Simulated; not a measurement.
**Ge2C (triplet): wave-function methods side by side at a displaced geometry (v2), cc-pVDZ**

How much of the correlation energy of Ge2C (triplet) does each wave-function method recover here?

The runs use an electronic-structure code, Gaussian basis; cc-pVDZ, core rule «outside noble gas», up to 29 orbitals frozen.

Plan: UHF; CCSD(T) on ROHF; CCSD(T) on UHF; BCCD(T) on ROHF; CISD; CCSDT(Q) on ROHF; CCSDT(Q) on UHF.

26 further runs of the same task are left out: 1 for a known fault of the program, 10 that didn't finish, 15 set aside as unsound or not needed.

**1. What is computed**

The geometry is a PBE0/def2-TZVP stationary point (not a proven minimum) with its atoms shifted at random (size 0.100 Å). No spin-orbit coupling is included. The filled d shell of Ge may be among the frozen orbitals whatever the setting's name suggests; the logs give the count.

3 atoms, charge 0, spin multiplicity 3.

Atoms are counted from 1 here; the program's logs count them from 0.

Bond lengths: C1–Ge2 1.994 Å, C1–Ge3 1.815 Å, Ge2–Ge3 2.485 Å. Angles: Ge2–C1–Ge3 81.3°, C1–Ge2–Ge3 46.2°, C1–Ge3–Ge2 52.5°.

In the tables R marks a restricted open-shell determinant and U an unrestricted one; energies count from the table's Hartree-Fock row.

**2. UHF**

Contents of in.yaml:

```yaml
crystal:
  periodic: [false, false, false]
  atoms:
    - {symbol: C, position_ang: [0.116900, -1.325800, -0.118541]}
    - {symbol: Ge, position_ang: [-0.047975, 0.113741, 1.251532]}
    - {symbol: Ge, position_ang: [0.028646, 0.105474, -1.231932]}
basis:
  gaussian: {orbitals: cc-pVDZ}
magnetization: {spin_polarized: true, initial_magnetization: 2}
hamiltonian: {xc: hf}
output: {orbitals: {seedname: orbitals}}
```

On the command line:

```bash
$ dft run in.yaml --threads 1 --pin off --events-out ev --progress --plain --max-ram 2393MiB
```

What it wrote:

```text
Functional definition: HF
  name "HF"
  cite "Fock, Z. Phys. 61, 126 (1930) doi:10.1007/BF01340294"
  parent pbe
  exchange = exact_x
  correlation = 0
791 factors; integrals over basis functions are off by at most 6.2e-4 eV
mean field evaluation 1: about -113969.6697 eV, gradient 1.7e1 eV
mean field evaluation 2: about -113969.6778 eV, gradient 1.7e1 eV
mean field evaluation 4: about -113971.7020 eV, gradient 2.3e0 eV
mean field evaluation 8: about -113971.9771 eV, gradient 6.4e-1 eV
mean field evaluation 16: about -113972.0980 eV, gradient 6.4e-3 eV
mean field evaluation 32: about -113972.0944 eV, gradient 1.4e-1 eV
mean field evaluation 64: about -113971.7577 eV, gradient 4.6e-1 eV
mean field evaluation 96: about -113972.0705 eV, gradient 3.5e-1 eV
mean field evaluation 128: about -113971.4688 eV, gradient 1.8e0 eV
mean field evaluation 160: about -113970.4935 eV, gradient 1.6e0 eV
mean field evaluation 192: about -113972.0979 eV, gradient 1.9e-2 eV
mean field -113972.09795376 eV, -4188.3973467381 hartree, gradient 1.5e-5 eV, S^2 2.233764; 5 other end points of the search recorded, 0 dependent functions left out
reference -113972.09795376 eV, -4188.3973467381 hartree; 36, 34 occupied and 32, 34 virtual orbitals, 791 factors
Total energy: -113972.09795376 eV, -4188.3973467381 hartree
```

Wall time 14 s (1 thread of Intel Xeon Platinum 8259CL at 2.50GHz, shared host).

From the report: ⟨S²⟩ of the determinant 2.234 (pure triplet: 2.00).

**3. CCSD(T) on ROHF**

in.yaml, as its differences from that of step 2:

```diff
@@ -8,4 +8,3 @@
   gaussian: {orbitals: cc-pVDZ}
-magnetization: {spin_polarized: true, initial_magnetization: 2}
-hamiltonian: {xc: hf}
-output: {orbitals: {seedname: orbitals}}
+magnetization: {spin_polarized: false, initial_magnetization: 2}
+correlation: {method: ccsd_t, electrons: outside_noble_gas}
```

Launched as before.

What it wrote:

```text
Functional definition: HF
  name "HF"
  cite "Fock, Z. Phys. 61, 126 (1930) doi:10.1007/BF01340294"
  parent pbe
  exchange = exact_x
  correlation = 0
791 factors; integrals over basis functions are off by at most 6.2e-4 eV
mean field evaluation 1: about -113969.5751 eV, gradient 2.1e1 eV
mean field evaluation 2: about -113969.5831 eV, gradient 2.1e1 eV
mean field evaluation 4: about -113971.4856 eV, gradient 2.7e0 eV
mean field evaluation 8: about -113971.7070 eV, gradient 5.2e-1 eV
mean field evaluation 16: about -113971.7654 eV, gradient 2.7e-6 eV
mean field evaluation 32: about -113971.7650 eV, gradient 7.2e-2 eV
mean field evaluation 64: about -113971.2639 eV, gradient 5.2e-1 eV
mean field evaluation 96: about -113971.3714 eV, gradient 2.6e0 eV
mean field evaluation 128: about -113971.2455 eV, gradient 7.6e-3 eV
mean field evaluation 160: about -113969.7787 eV, gradient 3.1e-1 eV
mean field evaluation 192: about -113969.8230 eV, gradient 7.6e-1 eV
mean field evaluation 224: about -113969.8249 eV, gradient 1.3e-1 eV
mean field evaluation 256: about -113969.8911 eV, gradient 2.8e-1 eV
mean field evaluation 288: about -113967.5392 eV, gradient 7.3e0 eV
mean field evaluation 320: about -113969.4257 eV, gradient 3.4e-1 eV
mean field evaluation 352: about -113969.4376 eV, gradient 7.6e-2 eV
mean field evaluation 384: about -113970.2765 eV, gradient 5.9e0 eV
mean field evaluation 416: about -113966.5461 eV, gradient 2.6e0 eV
mean field -113971.76544528 eV, -4188.3851272769 hartree, gradient 2.1e-6 eV, S^2 2.000000; 14 other end points of the search recorded, 0 dependent functions left out
mean field evaluation 448: about -113972.0978 eV, gradient 6.9e-2 eV
mean field evaluation 480: about -113971.9175 eV, gradient 1.7e0 eV
mean field evaluation 512: about -113971.4344 eV, gradient 2.8e-2 eV
determinant -113971.76544528 eV, -4188.3851272769 hartree, with singles and doubles -113979.62267231 eV, -4188.6738750444 hartree
determinant -113971.24548417 eV, -4188.3660190585 hartree, with singles and doubles -113979.33441623 eV, -4188.6632818289 hartree
determinant -113971.23106745 eV, -4188.3654892536 hartree, with singles and doubles -113978.73755488 eV, -4188.6413475787 hartree
determinant -113970.07472913 eV, -4188.3229946044 hartree, with singles and doubles -113977.66991754 eV, -4188.6021126302 hartree
determinant -113969.89293042 eV, -4188.3163136251 hartree, with singles and doubles -113978.03969165 eV, -4188.6157015782 hartree
determinant -113971.76544528 eV, -4188.3851272769 hartree, with singles and doubles -113979.67442249 eV, -4188.6757768283 hartree
determinant -113971.24548417 eV, -4188.3660190585 hartree, with singles and doubles -113979.15712726 eV, -4188.6567665793 hartree
29 core orbitals not correlated: weight in the atoms' cores, before any rotation towards them, 0.998 or more for the frozen orbitals, at most 0.002 for the correlated occupied ones
reference -113971.76544528 eV, -4188.3851272769 hartree; 7, 5 occupied and 32, 34 virtual orbitals, 791 factors
second order -7.11116829 eV of doubles, -0.14052181 eV of singles
cycle   1  -7.90898352 eV  change   -6.3e-6 eV  update   2.4e-6
perturbative correction -0.53221062 eV, -0.0195583795 hartree
Total energy: -113980.20663943 eV, -4188.6953354400 hartree
```

Run time: 68 s. Hardware: 1 thread of Intel Xeon Platinum 8259CL at 2.50GHz, shared host.

From the report: correlation -8.4412 eV; T1 0.096; largest double amplitude 0.10.

**4. CCSD(T) on UHF**

in.yaml, as its differences from that of step 3:

```diff
@@ -8,3 +8,3 @@
   gaussian: {orbitals: cc-pVDZ}
-magnetization: {spin_polarized: false, initial_magnetization: 2}
+magnetization: {spin_polarized: true, initial_magnetization: 2}
 correlation: {method: ccsd_t, electrons: outside_noble_gas}
```

The command is unchanged.

What it wrote:

```text
Functional definition: HF
  name "HF"
  cite "Fock, Z. Phys. 61, 126 (1930) doi:10.1007/BF01340294"
  parent pbe
  exchange = exact_x
  correlation = 0
791 factors; integrals over basis functions are off by at most 6.2e-4 eV
mean field evaluation 1: about -113969.6697 eV, gradient 1.7e1 eV
mean field evaluation 2: about -113969.6778 eV, gradient 1.7e1 eV
mean field evaluation 4: about -113971.7020 eV, gradient 2.3e0 eV
mean field evaluation 8: about -113971.9771 eV, gradient 6.4e-1 eV
mean field evaluation 16: about -113972.0980 eV, gradient 6.4e-3 eV
mean field evaluation 32: about -113972.0844 eV, gradient 1.2e-1 eV
mean field evaluation 64: about -113972.0980 eV, gradient 2.2e-3 eV
mean field evaluation 96: about -113971.7104 eV, gradient 3.1e0 eV
mean field evaluation 128: about -113972.0940 eV, gradient 2.5e-1 eV
mean field evaluation 160: about -113971.3762 eV, gradient 7.7e-1 eV
mean field evaluation 192: about -113970.6732 eV, gradient 6.9e-4 eV
mean field evaluation 224: about -113971.1028 eV, gradient 5.7e-3 eV
mean field evaluation 256: about -113970.0942 eV, gradient 1.9e0 eV
mean field evaluation 288: about -113970.2336 eV, gradient 4.0e-2 eV
mean field evaluation 320: about -113970.2402 eV, gradient 1.6e-1 eV
mean field evaluation 352: about -113970.2334 eV, gradient 4.3e-2 eV
mean field evaluation 384: about -113969.1945 eV, gradient 1.1e0 eV
mean field evaluation 416: about -113969.3281 eV, gradient 1.4e0 eV
mean field evaluation 448: about -113969.4230 eV, gradient 5.1e-1 eV
mean field evaluation 480: about -113968.5333 eV, gradient 9.9e-3 eV
mean field evaluation 512: about -113967.3055 eV, gradient 9.4e0 eV
mean field evaluation 544: about -113971.6753 eV, gradient 1.1e0 eV
mean field evaluation 576: about -113969.3169 eV, gradient 2.6e-4 eV
mean field -113972.09795376 eV, -4188.3973467381 hartree, gradient 2.1e-6 eV, S^2 2.233767; 23 other end points of the search recorded, 0 dependent functions left out
determinant -113972.09795376 eV, -4188.3973467381 hartree, with singles and doubles -113979.64504964 eV, -4188.6746973958 hartree
determinant -113971.58335371 eV, -4188.3784355351 hartree, with singles and doubles -113979.27287053 eV, -4188.6610200659 hartree
determinant -113971.43397271 eV, -4188.3729458846 hartree, with singles and doubles -113978.74972551 eV, -4188.6417948410 hartree
determinant -113971.10275772 eV, -4188.3607739582 hartree, with singles and doubles -113978.04807156 eV, -4188.6160095341 hartree
determinant -113970.67315123 eV, -4188.3449862109 hartree, with singles and doubles -113977.58654492 eV, -4188.5990487427 hartree
determinant -113970.63296891 eV, -4188.3435095379 hartree, with singles and doubles -113977.61157019 eV, -4188.5999684044 hartree
determinant -113970.24731526 eV, -4188.3293370277 hartree, with singles and doubles -113977.66526773 eV, -4188.6019417527 hartree
determinant -113969.95935840 eV, -4188.3187548082 hartree, with singles and doubles -113976.78230358 eV, -4188.5694934186 hartree
determinant -113969.54943595 eV, -4188.3036904361 hartree, with singles and doubles -113976.88911370 eV, -4188.5734186184 hartree
determinant -113969.31687771 eV, -4188.2951440782 hartree, with singles and doubles -113976.27332713 eV, -4188.5507888791 hartree
determinant -113969.05513900 eV, -4188.2855253580 hartree, with singles and doubles -113975.98050455 eV, -4188.5400278480 hartree
determinant -113972.09795376 eV, -4188.3973467381 hartree, with singles and doubles -113979.68604549 eV, -4188.6762039657 hartree
determinant -113971.58335371 eV, -4188.3784355351 hartree, with singles and doubles -113979.17023752 eV, -4188.6572483723 hartree
29 core orbitals not correlated: weight in the atoms' cores, before any rotation towards them, 0.998 or more for the frozen orbitals, at most 0.002 for the correlated occupied ones
reference -113972.09795376 eV, -4188.3973467381 hartree; 7, 5 occupied and 32, 34 virtual orbitals, 791 factors
second order -6.60876357 eV of doubles, -0.00000000 eV of singles
cycle   1  -7.58809413 eV  change   -2.4e-6 eV  update   2.4e-6
perturbative correction -0.50291929 eV, -0.0184819432 hartree
Total energy: -113980.18896719 eV, -4188.6946859973 hartree
```

Run time: 75 s. Hardware: 1 thread of Intel Xeon Platinum 8259CL at 2.50GHz, shared host.

From the report: ⟨S²⟩ of the determinant 2.234 (pure triplet: 2.00); correlation -8.0910 eV; T1 0.090; largest double amplitude 0.08.

**5. BCCD(T) on ROHF**

in.yaml, as its differences from that of step 4:

```diff
@@ -8,3 +8,3 @@
   gaussian: {orbitals: cc-pVDZ}
-magnetization: {spin_polarized: true, initial_magnetization: 2}
-correlation: {method: ccsd_t, electrons: outside_noble_gas}
+magnetization: {spin_polarized: false, initial_magnetization: 2}
+correlation: {method: bccd_t, electrons: outside_noble_gas}
```

Same command.

What it wrote:

```text
Functional definition: HF
  name "HF"
  cite "Fock, Z. Phys. 61, 126 (1930) doi:10.1007/BF01340294"
  parent pbe
  exchange = exact_x
  correlation = 0
791 factors; integrals over basis functions are off by at most 6.2e-4 eV
mean field evaluation 1: about -113969.5751 eV, gradient 2.1e1 eV
mean field evaluation 2: about -113969.5831 eV, gradient 2.1e1 eV
mean field evaluation 4: about -113971.4856 eV, gradient 2.7e0 eV
mean field evaluation 8: about -113971.7070 eV, gradient 5.2e-1 eV
mean field evaluation 16: about -113971.7654 eV, gradient 2.7e-6 eV
mean field evaluation 32: about -113971.7650 eV, gradient 7.2e-2 eV
mean field evaluation 64: about -113971.2639 eV, gradient 5.2e-1 eV
mean field evaluation 96: about -113971.3714 eV, gradient 2.6e0 eV
mean field evaluation 128: about -113971.2455 eV, gradient 7.6e-3 eV
mean field evaluation 160: about -113969.7787 eV, gradient 3.1e-1 eV
mean field evaluation 192: about -113969.8230 eV, gradient 7.6e-1 eV
mean field evaluation 224: about -113969.8249 eV, gradient 1.3e-1 eV
mean field evaluation 256: about -113969.8911 eV, gradient 2.8e-1 eV
mean field evaluation 288: about -113967.5392 eV, gradient 7.3e0 eV
mean field evaluation 320: about -113969.4257 eV, gradient 3.4e-1 eV
mean field evaluation 352: about -113969.4376 eV, gradient 7.6e-2 eV
mean field evaluation 384: about -113970.2765 eV, gradient 5.9e0 eV
mean field evaluation 416: about -113966.5461 eV, gradient 2.6e0 eV
mean field -113971.76544528 eV, -4188.3851272769 hartree, gradient 2.1e-6 eV, S^2 2.000000; 14 other end points of the search recorded, 0 dependent functions left out
mean field evaluation 448: about -113972.0978 eV, gradient 6.9e-2 eV
mean field evaluation 480: about -113971.9175 eV, gradient 1.7e0 eV
mean field evaluation 512: about -113971.4344 eV, gradient 2.8e-2 eV
determinant -113971.76544528 eV, -4188.3851272769 hartree, with singles and doubles -113979.62267231 eV, -4188.6738750444 hartree
determinant -113971.24548417 eV, -4188.3660190585 hartree, with singles and doubles -113979.33441623 eV, -4188.6632818289 hartree
determinant -113971.23106745 eV, -4188.3654892536 hartree, with singles and doubles -113978.73755488 eV, -4188.6413475787 hartree
determinant -113970.07472913 eV, -4188.3229946044 hartree, with singles and doubles -113977.66991754 eV, -4188.6021126302 hartree
determinant -113969.89293042 eV, -4188.3163136251 hartree, with singles and doubles -113978.03969165 eV, -4188.6157015782 hartree
determinant -113971.76544528 eV, -4188.3851272769 hartree, with singles and doubles -113979.67442249 eV, -4188.6757768283 hartree
determinant -113971.24548417 eV, -4188.3660190585 hartree, with singles and doubles -113979.15712726 eV, -4188.6567665793 hartree
29 core orbitals not correlated: weight in the atoms' cores, before any rotation towards them, 0.998 or more for the frozen orbitals, at most 0.002 for the correlated occupied ones
reference -113971.76544528 eV, -4188.3851272769 hartree; 7, 5 occupied and 32, 34 virtual orbitals, 791 factors
second order -7.11116829 eV of doubles, -0.14052181 eV of singles
cycle   1  -7.80822312 eV  change    1.0e-1 eV  update   5.9e-2
cycle   2  -7.90356518 eV  change   -9.5e-2 eV  update   1.7e-2
cycle   3  -7.87444226 eV  change    2.9e-2 eV  update   7.2e-3
cycle   4  -7.87187555 eV  change    2.6e-3 eV  update   3.8e-3
cycle   5  -7.87150749 eV  change    3.7e-4 eV  update   2.3e-3
cycle   6  -7.87227932 eV  change   -7.7e-4 eV  update   1.4e-3
cycle   7  -7.87207959 eV  change    2.0e-4 eV  update   9.8e-4
cycle   8  -7.87181047 eV  change    2.7e-4 eV  update   7.5e-4
cycle   9  -7.87150544 eV  change    3.1e-4 eV  update   6.1e-4
cycle  10  -7.87134182 eV  change    1.6e-4 eV  update   4.9e-4
cycle  11  -7.87126473 eV  change    7.7e-5 eV  update   3.9e-4
cycle  12  -7.87084719 eV  change    4.2e-4 eV  update   3.0e-4
cycle  13  -7.87088845 eV  change   -4.1e-5 eV  update   2.0e-4
cycle  14  -7.87063432 eV  change    2.5e-4 eV  update   1.3e-4
cycle  15  -7.87068140 eV  change   -4.7e-5 eV  update   7.1e-5
cycle  16  -7.87065132 eV  change    3.0e-5 eV  update   4.3e-5
cycle  17  -7.87062319 eV  change    2.8e-5 eV  update   2.5e-5
cycle  18  -7.87062642 eV  change   -3.2e-6 eV  update   1.3e-5
perturbative correction -0.58214850 eV, -0.0213935627 hartree
Total energy: -113980.21822020 eV, -4188.6957610255 hartree
```

Run time: 69 s. Hardware: 1 thread of Intel Xeon Platinum 8259CL at 2.50GHz, shared host.

From the report: correlation -8.4528 eV; largest double amplitude 0.10.

**6. CISD**

in.yaml, as its differences from that of step 5:

```diff
@@ -9,2 +9,2 @@
 magnetization: {spin_polarized: false, initial_magnetization: 2}
-correlation: {method: bccd_t, electrons: outside_noble_gas}
+correlation: {active_space: {ras: {orbitals: [5, 2, 32], electrons: 12, max_holes: 2, max_particles: 2}, fixed_orbitals: true}}
```

Launched as before.

What it wrote:

```text
Functional definition: HF
  name "HF"
  cite "Fock, Z. Phys. 61, 126 (1930) doi:10.1007/BF01340294"
  parent pbe
  exchange = exact_x
  correlation = 0
791 factors; integrals over basis functions are off by at most 6.2e-4 eV
mean field evaluation 1: about -113969.5751 eV, gradient 2.1e1 eV
mean field evaluation 2: about -113969.5831 eV, gradient 2.1e1 eV
mean field evaluation 4: about -113971.4856 eV, gradient 2.7e0 eV
mean field evaluation 8: about -113971.7070 eV, gradient 5.2e-1 eV
mean field evaluation 16: about -113971.7654 eV, gradient 2.7e-6 eV
mean field evaluation 32: about -113971.2311 eV, gradient 2.3e-2 eV
mean field evaluation 64: about -113971.3103 eV, gradient 1.3e0 eV
mean field evaluation 96: about -113971.7650 eV, gradient 7.2e-2 eV
mean field -113971.76544528 eV, -4188.3851272769 hartree, gradient 2.1e-6 eV, S^2 2.000000; 11 other end points of the search recorded, 0 dependent functions left out
reference -113971.76544528 eV, -4188.3851272769 hartree; 36, 34 occupied and 32, 34 virtual orbitals, 791 factors
state -113978.73754379 eV, -4188.6413471711 hartree
Total energy: -113978.73754379 eV, -4188.6413471711 hartree
```

It took 18 s on 1 thread of Intel Xeon Platinum 8259CL at 2.50GHz, shared host.

From the report: 116,355 determinants.

(Continued in part 2 of 2.)
